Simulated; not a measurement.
# O on Ni (Nickel) (100)

The task, for Ni (Nickel): prepare the clean (100) slab, then find where and how strongly O adsorbs.

Program: an electronic-structure code. Level of theory: DFT PBE, scalar-relativistic, plane waves, PAW. These are calculated values, not measurements.

1 further run of the same task is left out (set aside as unsound or not needed).

**1. The system as given**

Symmetry: Fm-3m, No. 225, cubic system. The conventional cell has a = 3.518 Å, b = 3.518 Å, c = 3.518 Å, α = 90.00°, β = 90.00°, γ = 90.00°. Ni (site symmetry m-3m) is surrounded by 12 Ni at 2.49 Å.

As a file:

```
CELL_PARAMETERS angstrom
0.00000 1.75924 1.75924
1.75924 0.00000 1.75924
1.75924 1.75924 0.00000
ATOMIC_POSITIONS crystal
Ni 0.00000 0.00000 0.00000
```

It is the result of an earlier relaxation at this level (volume 10.89 Å³/atom; gap on the mesh: none (metal), site moments up to 0.7 μB).

**2. The slab**

Miller indices refer to the conventional cell of the relaxed bulk, Fm-3m (No. 225): a = 3.518 Å, b = 3.518 Å, c = 3.518 Å, α = 90.00°, β = 90.00°, γ = 90.00°.

A (100) slab, 7.0 Å thick as cut, with 17 Å of vacuum; its outer planes are Ni (top) and Ni (bottom).

The slab as cut. Its planes from the bottom up:

```csv
plane,atoms per cell,height over the lowest (Å)
1,Ni2,0.00
2,Ni2,1.76
3,Ni2,3.52
4,Ni2,5.28
5,Ni2,7.04
```

**3. The clean surface, relaxed**

input.yaml

```yaml
crystal:
  lattice:
    - [3.5184756067, 0.0, 0.0]
    - [0.0, 3.5184756067, 0.0]
    - [0.0, 0.0, 24.0369512134]
  atoms:
    - { symbol: Ni, position: [0.0, 0.5, 0.3536222179], spin: 0.75 }
    - { symbol: Ni, position: [0.5, 0.0, 0.3536222179], spin: 0.75 }
    - { symbol: Ni, position: [0.5, 0.5, 0.426811109], spin: 0.75 }
    - { symbol: Ni, position: [0.0, 0.0, 0.426811109], spin: 0.75 }
    - { symbol: Ni, position: [0.0, 0.5, 0.5], spin: 0.75 }
    - { symbol: Ni, position: [0.5, 0.0, 0.5], spin: 0.75 }
    - { symbol: Ni, position: [0.5, 0.5, 0.573188891], spin: 0.75 }
    - { symbol: Ni, position: [0.0, 0.0, 0.573188891], spin: 0.75 }
    - { symbol: Ni, position: [0.0, 0.5, 0.6463777821], spin: 0.75 }
    - { symbol: Ni, position: [0.5, 0.0, 0.6463777821], spin: 0.75 }
basis:
  ecutwfc: 420
kpoints:
  mp_grid: { grid: [8, 8, 1] }
hamiltonian:
  xc: pbe
scf:
  occupations: { method: gaussian, width: 0.1 }
output:
  forces: true
  eigenvalues: true
  populations: true
  write_density: true
  write_potential: true
  elf: true
  volumetric_format: npy
magnetization:
  spin_polarized: true
relax:
  adjacent_minimum: "off"
  f_tol: 0.03
  max_steps: 70
  constraints: [{ sites: [0, 1, 2, 3] }]
efield:
  axis: 3
  dipole_correction: true
```

Launch:

```sh
> dft run input.yaml --threads 4 --pin off --max-ram 10240MiB --backend cpu --events-out ev --progress --plain --runs-dir out
```

The log of the run:

```text
Warning: RAYON_NUM_THREADS=4 ignored (pool sized by the plan → 4); use --threads N
Engine: dft, x86_64-unknown-linux-gnu
Pseudopotentials: kind: paw
Pseudopotential: Ni, paw, valence charge 18, recommended cutoff 420 eV (normal), Ni.paw
Functional definition: PBE
  parameter kappa = 0.804
  parameter beta = 0.06672455060314922
  exchange = pbe_x(kappa = kappa, mu = beta*pi^2/3)
  correlation = pbe_c(beta = beta)
Crystal: 10 atoms, lattice volume = 297.570 Å³
Basis set: ecut = 420 eV, 5805 PW (Γ), exchange–correlation on 48×48×324 points (8 copies of the dense FFT grid, shifted against one another)
Bands: 113, of which v1, the nominal top of the filled ones, is band 90 counted from 1 (89 counted from 0)
Symmetry: 16 space group operations
k-points: 15 of 64
Non-local potential: Ni, projectors of the file, l = 0: 3, l = 1: 2, l = 2: 3, l = 3: 1
PAW form: soft (Blöchl's): semilocal exchange-correlation on the pseudo side does not see the compensation charge
PAW one-centre angular grid: Ni, 590 points (default); XC on 64 Gauss nodes
Initial density: superposition of atomic densities (neutral atoms: chi_scale 0, normalization atom)
Starting moments: Σ|m| = 7.5 μB on 10 of 10 sites
Initial wavefunctions: pseudopotential atomic-orbital guess
Functional: x = pbe(κ = 0.804, μ = 0.2195149727645171), c = pbe(β = 0.06672455060314922)
SCF iter   1: F=—  HF=-58384.158076 eV  |F-HF|=—  |Δ(HF+E_count)|=         —  Δρ=2.79e-2 (↑1.49e-2 ↓2.79e-2)  dr2=9.20e0  dr2_m=6.19e-1  M=7.812 μB ∫|m|=8.198 μB  β_m=1.00  ethr=3.10e-3  p=0.000 e·Å  D=4.39e-13 V/Å  ΔV_dip=-0.00 eV  dr2_dipole=6.75e-9  V_vac-E_F(+/−)=7.16/7.16 eV  ⟨swp⟩=9.2  Hψ=15959  notcnv=0  defer=102
Mixer restart at iter 1: flushing history
efield: sawtooth ramp at fractional position 0.9500 (placed from the atoms, in the widest stretch of the axis that holds none; the zero of the levels goes with the place), width 0.1000; the density the first Hamiltonian is built on has a dipole p = 0.000 e·Å; the dipole correction subtracts the counter field D = 4.39e-13 V/Å, which shifts the + side's vacuum level by -0.00 eV against the − side's; the planar-averaged density in the ramp window peaks in size at 2.4e-5 e/Å³
preconditioner: auto → LDOS  [metal: Δε(μ)=0.003 eV  Ē_g=7.289 eV  σ=0.100 eV  W_gap=0.02  n_scr=70 (ndim 8)  ℏωp=21.5 eV  f_vac=0.573  D(μ)=21.01/eV (n_scr^D=198)]
spin=Collinear: LDOS preconditioning applied to the charge; magnetization (m = ρ↑ − ρ↓) channel mixes plain (no charge-response kernel on spin).
SCF iter   2: F=—  HF=-58385.596877 eV  |F-HF|=—  |Δ(HF+E_count)|=    1.44e0  Δρ=1.22e-2 (↑1.22e-2 ↓1.06e-2)  dr2=1.68e0  dr2_m=8.66e-3  M=7.585 μB ∫|m|=8.339 μB  β_m=0.32  ethr=3.10e-3  p=0.000 e·Å  D=6.74e-6 V/Å  ΔV_dip=-0.00 eV  dr2_dipole=1.10e-8  V_vac-E_F(+/−)=6.32/6.32 eV  ⟨swp⟩=2.1  Hψ=5439  notcnv=0  defer=376
density mixer auto → msr1: a metal under ldos (density of states about μ 3.84 of a free-electron gas's, 70 screened modes)
SCF iter   3: F=—  HF=-58389.279772 eV  |F-HF|=—  |Δ(HF+E_count)|=    3.68e0  Δρ=6.64e-3 (↑5.00e-3 ↓6.64e-3)  dr2=3.85e-1  dr2_m=5.09e-3  M=7.458 μB ∫|m|=8.301 μB  β_m=0.48  ethr=9.32e-4  p=0.000 e·Å  D=6.31e-6 V/Å  ΔV_dip=-0.00 eV  dr2_dipole=4.48e-9  V_vac-E_F(+/−)=5.84/5.85 eV  ⟨swp⟩=2.5  Hψ=5215  notcnv=0  defer=376
SCF iter   4: F=—  HF=-58392.753927 eV  |F-HF|=—  |Δ(HF+E_count)|=    3.47e0  Δρ=7.35e-3 (↑3.38e-3 ↓7.35e-3)  dr2=2.22e-1  dr2_m=1.59e-2  M=7.129 μB ∫|m|=8.146 μB  β_m=0.74  ethr=2.14e-4  p=0.000 e·Å  D=4.44e-6 V/Å  ΔV_dip=-0.00 eV  dr2_dipole=1.02e-9  V_vac-E_F(+/−)=5.30/5.30 eV  ⟨swp⟩=2.4  Hψ=6057  notcnv=0  defer=396
SCF iter   5: F=—  HF=-58393.757364 eV  |F-HF|=—  |Δ(HF+E_count)|=         —  Δρ=5.83e-3 (↑1.90e-3 ↓5.83e-3)  dr2=1.04e-1  dr2_m=2.31e-2  M=6.722 μB ∫|m|=7.741 μB  β_m=0.74  ethr=1.23e-4  p=-0.000 e·Å  D=-3.02e-6 V/Å  ΔV_dip=0.00 eV  dr2_dipole=2.51e-9  V_vac-E_F(+/−)=5.00/5.00 eV  ⟨swp⟩=2.2  Hψ=6267  notcnv=0  defer=395
SCF iter   6: F=—  HF=-58393.747108 eV  |F-HF|=—  |Δ(HF+E_count)|=   1.03e-2  Δρ=2.94e-3 (↑9.60e-4 ↓2.94e-3)  dr2=2.41e-2  dr2_m=4.69e-3  M=6.706 μB ∫|m|=7.705 μB  β_m=0.67  ethr=5.76e-5  p=0.000 e·Å  D=4.84e-6 V/Å  ΔV_dip=-0.00 eV  dr2_dipole=1.11e-8  V_vac-E_F(+/−)=4.95/4.95 eV  ⟨swp⟩=2.1  Hψ=5267  notcnv=0  defer=408
SCF iter   7: F=—  HF=-58393.741942 eV  |F-HF|=—  |Δ(HF+E_count)|=   5.17e-3  Δρ=6.56e-4 (↑5.08e-4 ↓6.56e-4)  dr2=2.16e-3  dr2_m=1.82e-4  M=6.719 μB ∫|m|=7.721 μB  β_m=0.68  ethr=1.34e-5  p=-0.000 e·Å  D=-3.52e-6 V/Å  ΔV_dip=0.00 eV  dr2_dipole=7.83e-9  V_vac-E_F(+/−)=4.91/4.91 eV  ⟨swp⟩=2.0  Hψ=4862  notcnv=0  defer=395
SCF iter   8: F=—  HF=-58393.741825 eV  |F-HF|=—  |Δ(HF+E_count)|=   1.17e-4  Δρ=3.14e-4 (↑1.53e-4 ↓3.14e-4)  dr2=3.53e-4  dr2_m=4.42e-5  M=6.717 μB ∫|m|=7.715 μB  β_m=0.73  ethr=1.20e-6  p=0.000 e·Å  D=4.64e-6 V/Å  ΔV_dip=-0.00 eV  dr2_dipole=9.68e-9  V_vac-E_F(+/−)=4.91/4.91 eV  ⟨swp⟩=2.6  Hψ=5710  notcnv=0  defer=395
SCF iter   9: F=—  HF=-58393.742089 eV  |F-HF|=—  |Δ(HF+E_count)|=   2.65e-4  Δρ=2.51e-4 (↑1.58e-4 ↓2.51e-4)  dr2=2.83e-4  dr2_m=9.53e-6  M=6.713 μB ∫|m|=7.714 μB  β_m=0.57  ethr=1.96e-7  p=-0.000 e·Å  D=-5.45e-6 V/Å  ΔV_dip=0.00 eV  dr2_dipole=1.46e-8  V_vac-E_F(+/−)=4.90/4.90 eV  ⟨swp⟩=2.8  Hψ=6710  notcnv=0  defer=395
SCF iter  10: F=—  HF=-58393.742029 eV  |F-HF|=—  |Δ(HF+E_count)|=   6.09e-5  Δρ=5.79e-5 (↑5.29e-5 ↓5.79e-5)  dr2=2.38e-5  dr2_m=9.10e-7  M=6.712 μB ∫|m|=7.713 μB  β_m=0.61  ethr=1.57e-7  p=-0.000 e·Å  D=-5.79e-7 V/Å  ΔV_dip=0.00 eV  dr2_dipole=5.91e-11  V_vac-E_F(+/−)=4.90/4.90 eV  ⟨swp⟩=2.0  Hψ=4421  notcnv=0  defer=395
SCF iter  11: F=—  HF=-58393.742029 eV  |F-HF|=—  |Δ(HF+E_count)|=   1.49e-7  Δρ=2.35e-5 (↑2.35e-5 ↓1.35e-5)  dr2=2.25e-6  dr2_m=7.17e-7  M=6.712 μB ∫|m|=7.713 μB  β_m=0.65  ethr=1.32e-8  p=-0.000 e·Å  D=-1.86e-6 V/Å  ΔV_dip=0.00 eV  dr2_dipole=3.73e-9  V_vac-E_F(+/−)=4.90/4.90 eV  ⟨swp⟩=2.0  Hψ=5106  notcnv=0  defer=395
SCF iter  12: F=-58393.742026 eV  HF=-58393.742029 eV  |F-HF|=2.96e-6  |Δ(HF+E_count)|=   6.04e-8  Δρ=2.59e-5 (↑1.10e-5 ↓2.59e-5)  dr2=3.47e-6  dr2_m=2.01e-7  M=6.712 μB ∫|m|=7.714 μB  ethr=1.25e-9  p=0.000 e·Å  D=3.00e-6 V/Å  ΔV_dip=-0.00 eV  dr2_dipole=3.95e-8  V_vac-E_F(+/−)=4.90/4.90 eV  ⟨swp⟩=19.9  Hψ=34154  notcnv=0
SCF 1 converged in 12 iterations: F = -58393.742026 eV  dr2 = 3.47e-6
relax step   1: F+E_penalty+E_count = -58393.74202577 eV  Δ(F+E_penalty+E_count) = +0.000e0 eV  max|allowed force component| = 3.865e-1 eV/Å  Δτ_max = 0.0000 Å  (12 SCF iters, dr2 threshold 2.25e-5 eV, accepted)
[... 17 lines left out ...]
relax step   2: F+E_penalty+E_count = -58393.75626024 eV  Δ(F+E_penalty+E_count) = -1.423e-2 eV  max|allowed force component| = 2.600e-1 eV/Å  Δτ_max = 0.0171 Å  (8 SCF iters, dr2 threshold 9.34e-6 eV, accepted)
[... 28 lines left out ...]
relax step   4: F+E_penalty+E_count = -58393.76603527 eV  Δ(F+E_penalty+E_count) = -2.548e-7 eV  max|allowed force component| = 1.709e-2 eV/Å  Δτ_max = 0.0000 Å  (3 SCF iters, accepted)
WARN: The output density's exchange-correlation potential varies sharply where the density is thin. Do not read a vacuum level from v_tot or v_xc, or from such a field of the output density. On a cell that repeats whose density bears no net charge and no dipole along the vacuum's axis use v_es (v_loc + v_h of the components); under efield.dipole_correction with no amplitude use v_es + v_field, which holds any external_charges[].barrier, or the levels of the report's work_function block, which leave it out; under a non-zero efield.amplitude the vacuum is tilted and has no level; on a cell that repeats and bears such a dipole with no correction it is tilted too, and efield.dipole_correction with no amplitude gives each side of its ramp a level where efield: is served; in a cell that repeats whose density bears a net charge (total_charge, or a fill off its count) it is curved and has none; of a slab under crystal.periodic whose density bears no net charge use v_es, which has a level on each side, short of where the two are joined; of another it falls or rises all the way out and has none; of a slab beside external_charges read slab_vacuum_level instead, which it has where they leave it neutral. The grid or the basis barely resolves most such structure, and the values can differ between equally converged runs; as a rule a tighter scf.convergence.dr2_threshold does not remove it. Where the density itself ripples (under the LDA too) a higher basis.ecutwfc lessens it. The files hold the spikes' plane waves up to the density's cutoff. Files: v_tot_of_output_density and the like, and their columns of v_z.tsv (output.write_potential); v_xc_of_output_density and the like, and their columns of v_comp_z.tsv (output.write_potential_components). Measured: with its Gaussian average of σ = 0.25 Å subtracted twice, the exchange-correlation potential is over 0.1 eV at 242 of the grid points where the equally averaged density (valence and model cores) is under 1e-3 e/Å³, and 0.418 eV at the most among them, at an averaged density of 5.4e-9 e/Å³. The input density's (outcome.potential() and, of a run that writes arrays, v_tot and v_xc) is over 0.1 eV, so measured, at 12 points of its own thin density, 0.159 eV at the most. See output.write_potential in the manual, Limitations
SCF converged after 3 iterations
Magnetization: 6.7180 μB (93.3590 up, 86.6410 down)
Absolute magnetization: 7.7236 μB (∫|ρ↑−ρ↓|, with the PAW one-centre terms)
Spin contamination: 0.0966 ħ² per cell (⟨S²⟩ above its minimum at these occupations)
Per-site moments (μB) at R_I (Å): [(0.7685767922040122, 1.0262744088865214), (0.7685767922040122, 1.0262744088865214), (0.6826287843386224, 1.0262744088865214), (0.6826287843386224, 1.0262744088865214), (0.6767158365937086, 1.0262744088865214), (0.6767158365937086, 1.0262744088865214), (0.6850655783410273, 1.0065470646740533), (0.6850655783410273, 1.0065470646740533), (0.7634714997745857, 1.0065470646740533), (0.7634714997745858, 1.0065470646740533)]
Free energy (F): -58393.766035 eV
Harris-Foulkes:  -58393.766035 eV  (|F-HF|=1.12e-7)
Internal energy: -58393.680160 eV  (E = F + TS)
E sigma→0 (E₀):  -58393.723098 eV
Entropy (-TS):   -0.085875 eV (-8.587 meV/atom)
Fermi energy:    3.608782 eV
Dipole field:    D = -0.000167 V/Å  (p = -0.000274 e·Å, saw-weighted, corrected)
Work function:   Φ+ = 4.9005 eV   Φ− = 4.8966 eV
Levels:          The Fermi level and band energies are counted from a zero that moves with the ramp; work functions are not
--- Per-component energies (eV) ---
  E_band       = -5438.672188
  E_kinetic    = 2816.335002
  E_local      = -423743.184540  (includes V_loc(G=0)·N_el)
  E_nonlocal   = 6372.687754
  E_hartree    = 207737.621715
  E_xc         = -840.360819
  E_vxc        = -1082.948048  (∫ρ·V_xc dr)
  E_paw        = -16310.726774  (= ΣΔE_a)
  E_vpaw       = -5276.790902  (= ΣTr[D̂ρ^β])
  E_aug_tail   = 0.005357  (compensation charges beyond the density's cutoff)
  E_efield     = 0.000000  (sawtooth field / dipole correction)
  E_vefield    = -0.000060  (∫n·V_field dr)
  E_ewald      = 165573.942146
  E_smearing   = -0.085875  (= −TS)
  E_closure    = 0.000000  (closes the sum)
  Σ components = -58393.766035   (vs F -58393.766035, Δ=0.00e0)
--- Forces (eV/Å), atoms counted from 1 ---
  atom   1  Ni    -0.00000000    -0.00000000     0.34191045
  atom   2  Ni    -0.00000000    -0.00000000     0.34191045
  atom   3  Ni     0.00000000     0.00000000    -0.33916841
  atom   4  Ni     0.00000000     0.00000000    -0.33916841
  atom   5  Ni    -0.00000000     0.00000000     0.00011635
  atom   6  Ni    -0.00000000     0.00000000     0.00011635
  atom   7  Ni    -0.00000000     0.00000000    -0.01708783
  atom   8  Ni    -0.00000000    -0.00000000    -0.01708783
  atom   9  Ni     0.00000000     0.00000000     0.01431528
  atom  10  Ni     0.00000000     0.00000000     0.01431528
  max |Σ_I F_I| component: 1.72e-4 eV/Å
--- Band table (eV; the first three rows and the last of 30) ---
[... 4 lines left out ...]
--- Relaxed structure (4 steps of the walk, 4 accepted, 0 SCFs on fresh bases) ---
  F+E_penalty+E_count = -58393.76603527 eV   max|allowed force component| = 1.709e-2 eV/Å
  atoms:
    - { symbol: Ni, position: [0.0, 0.4999999999999999, 0.3536222178999999] }
    - { symbol: Ni, position: [0.4999999999999999, 0.0, 0.3536222178999999] }
    - { symbol: Ni, position: [0.4999999999999999, 0.4999999999999999, 0.4268111089999999] }
    - { symbol: Ni, position: [0.0, 0.0, 0.4268111089999999] }
    - { symbol: Ni, position: [1.3256768286756916e-35, 0.4999999999999999, 0.5003510240403222] }
    - { symbol: Ni, position: [0.4999999999999999, -2.9934638066870456e-36, 0.5003510240403222] }
    - { symbol: Ni, position: [0.4999999999999999, 0.4999999999999999, 0.5742246197297052] }
    - { symbol: Ni, position: [1.009224940540204e-34, -2.736881194685299e-35, 0.5742246197297052] }
    - { symbol: Ni, position: [-6.842202986713247e-36, 0.4999999999999999, 0.6445716647276901] }
    - { symbol: Ni, position: [0.4999999999999999, -1.026330448006987e-35, 0.6445716647276901] }
--- Löwdin populations: 10 sites ---
  site symbol       q [e]    m [muB]
     0     Ni     17.8100     0.7606
     1     Ni     17.8100     0.7606
     2     Ni     17.7714     0.6702
     3     Ni     17.7714     0.6702
     4     Ni     17.7848     0.6662
     5     Ni     17.7848     0.6662
     6     Ni     17.7713     0.6712
     7     Ni     17.7713     0.6712
     8     Ni     17.8083     0.7552
     9     Ni     17.8083     0.7552
  spilling = 0.011714 (of n_electrons = 180.000000)
```

Wall time 81 s (4 threads of Intel Xeon 6975P-C (Granite Rapids), shared host); peak memory 1.4 GiB.

Relaxation path:

```csv
step,E - E(step 1) (eV/cell),largest force component (eV/Å)
1,0.0000,0.3865
2,-0.0142,0.2600
3,-0.0240,0.0171
4,-0.0240,0.0171
```

Step 1 is the start.

A dipole layer in the vacuum cancels the field that periodic copies would set up if the slab's two faces differ.

Atoms 1, 2, 3, 4, counted from 1, stay fixed.

From the log: work function 4.90 eV.

Plane-averaged electrostatic potential energy of an electron across the slab, counted from the Fermi level:

z (Å), V (eV) and a bar:
```
     2.67       4.90 ##############################
     2.97       4.90 ##############################
     3.56       4.90 ##############################
     3.86       4.90 ##############################
     4.15       4.90 ##############################
     4.45       4.90 ##############################
     5.04       4.89 ##############################
     5.34       4.88 ##############################
     5.64       4.87 ##############################
     6.23       4.78 ##############################
     6.53       4.64 ##############################
     6.83       4.35 #############################
     7.12       3.73 ############################
     7.72      -1.08 ######################
     8.01      -8.93 ###########
     8.31     -15.89 #
     8.90     -11.51 #######
     9.20      -4.22 #################
     9.50      -3.25 ###################
     9.79     -10.05 #########
    10.39     -16.87 
    10.68     -11.19 ########
    10.98      -3.98 ##################
    11.57     -10.40 #########
    11.87     -16.54 
    12.17     -16.73 
    12.46     -10.83 ########
    13.06      -3.53 ##################
    13.35     -10.55 #########
    13.65     -16.63 
    14.24     -10.89 ########
    14.54      -4.15 ##################
    14.84      -5.49 ################
    15.13     -12.72 ######
    15.73     -15.19 ##
    16.02      -7.67 #############
    16.32      -0.28 #######################
    16.91       3.85 #############################
    17.21       4.41 #############################
    17.51       4.67 ##############################
    17.81       4.79 ##############################
    18.40       4.88 ##############################
    18.70       4.89 ##############################
    18.99       4.90 ##############################
    19.59       4.90 ##############################
    19.88       4.90 ##############################
    20.18       4.90 ##############################
    20.48       4.90 ##############################
    21.07       4.90 ##############################
    21.37       4.90 ##############################
```

Site by site:

```csv
atom,moment in the atom's sphere (μB),Löwdin electrons
Ni1,0.77,17.81
Ni2,0.77,17.81
Ni3,0.68,17.77
Ni4,0.68,17.77
Ni5,0.68,17.78
Ni6,0.68,17.78
Ni7,0.69,17.77
Ni8,0.69,17.77
Ni9,0.76,17.81
Ni10,0.76,17.81
```

The Löwdin counts miss 2.11 of the 180 electrons, which the atomic orbitals do not span, so they are no charges.

Density in a lattice plane of the grid's cell (edges 3.52 and 24.04 Å, at 0.000 of the third edge), which holds Ni.

Ten even steps from ' ' (-0.01 e/Å³) to '@' (55.22 e/Å³):
```
            
            
            
            
            
            
      %%    
            
..          
      @@    
..          
            
      @@    
            
            
            
            
            
            
            
```
Columns run along the first of these edges and rows up along the second, over one cell in 6 and 20 even steps from the bottom left corner. Atoms in the plane (fractional): Ni at (0.50, 0.35), Ni at (0.00, 0.43), Ni at (0.50, 0.50), Ni at (0.00, 0.57), Ni at (0.50, 0.64).

ELF in the same plane.

Ten even steps from ' ' (0.00) to '@' (0.71):
```
            
            
            
            
            
::::......::
==::==@@==::
==::--::--::
==::--::--::
--::==@@==::
==::--::--::
==::--::--::
==::==@@==::
::::......::
            
            
            
            
            
            
```
Columns run along the first of these edges and rows up along the second, over one cell in 6 and 20 even steps from the bottom left corner. Atoms in the plane (fractional): Ni at (0.50, 0.35), Ni at (0.00, 0.43), Ni at (0.50, 0.50), Ni at (0.00, 0.57), Ni at (0.50, 0.64).

Both are smooth fields of the valence electrons: close to the nuclei they are not physical.

Spin density (up less down) in a lattice plane of the grid's cell (edges 3.52 and 24.04 Å, at 0.000 of the third edge), which holds Ni.

Ten even steps from '0' (-0.01 e/Å³) to '9' (2.69 e/Å³):
```
000000
000000
000000
000000
000000
000000
000900
000000
000000
000900
000000
000000
000900
000000
000000
000000
000000
000000
000000
000000
```
Columns run along the first of these edges and rows up along the second, over one cell in 6 and 20 even steps from the bottom left corner. Atoms in the plane (fractional): Ni at (0.50, 0.35), Ni at (0.00, 0.43), Ni at (0.50, 0.50), Ni at (0.00, 0.57), Ni at (0.50, 0.64).

(Part 1 of 4 ends here.)
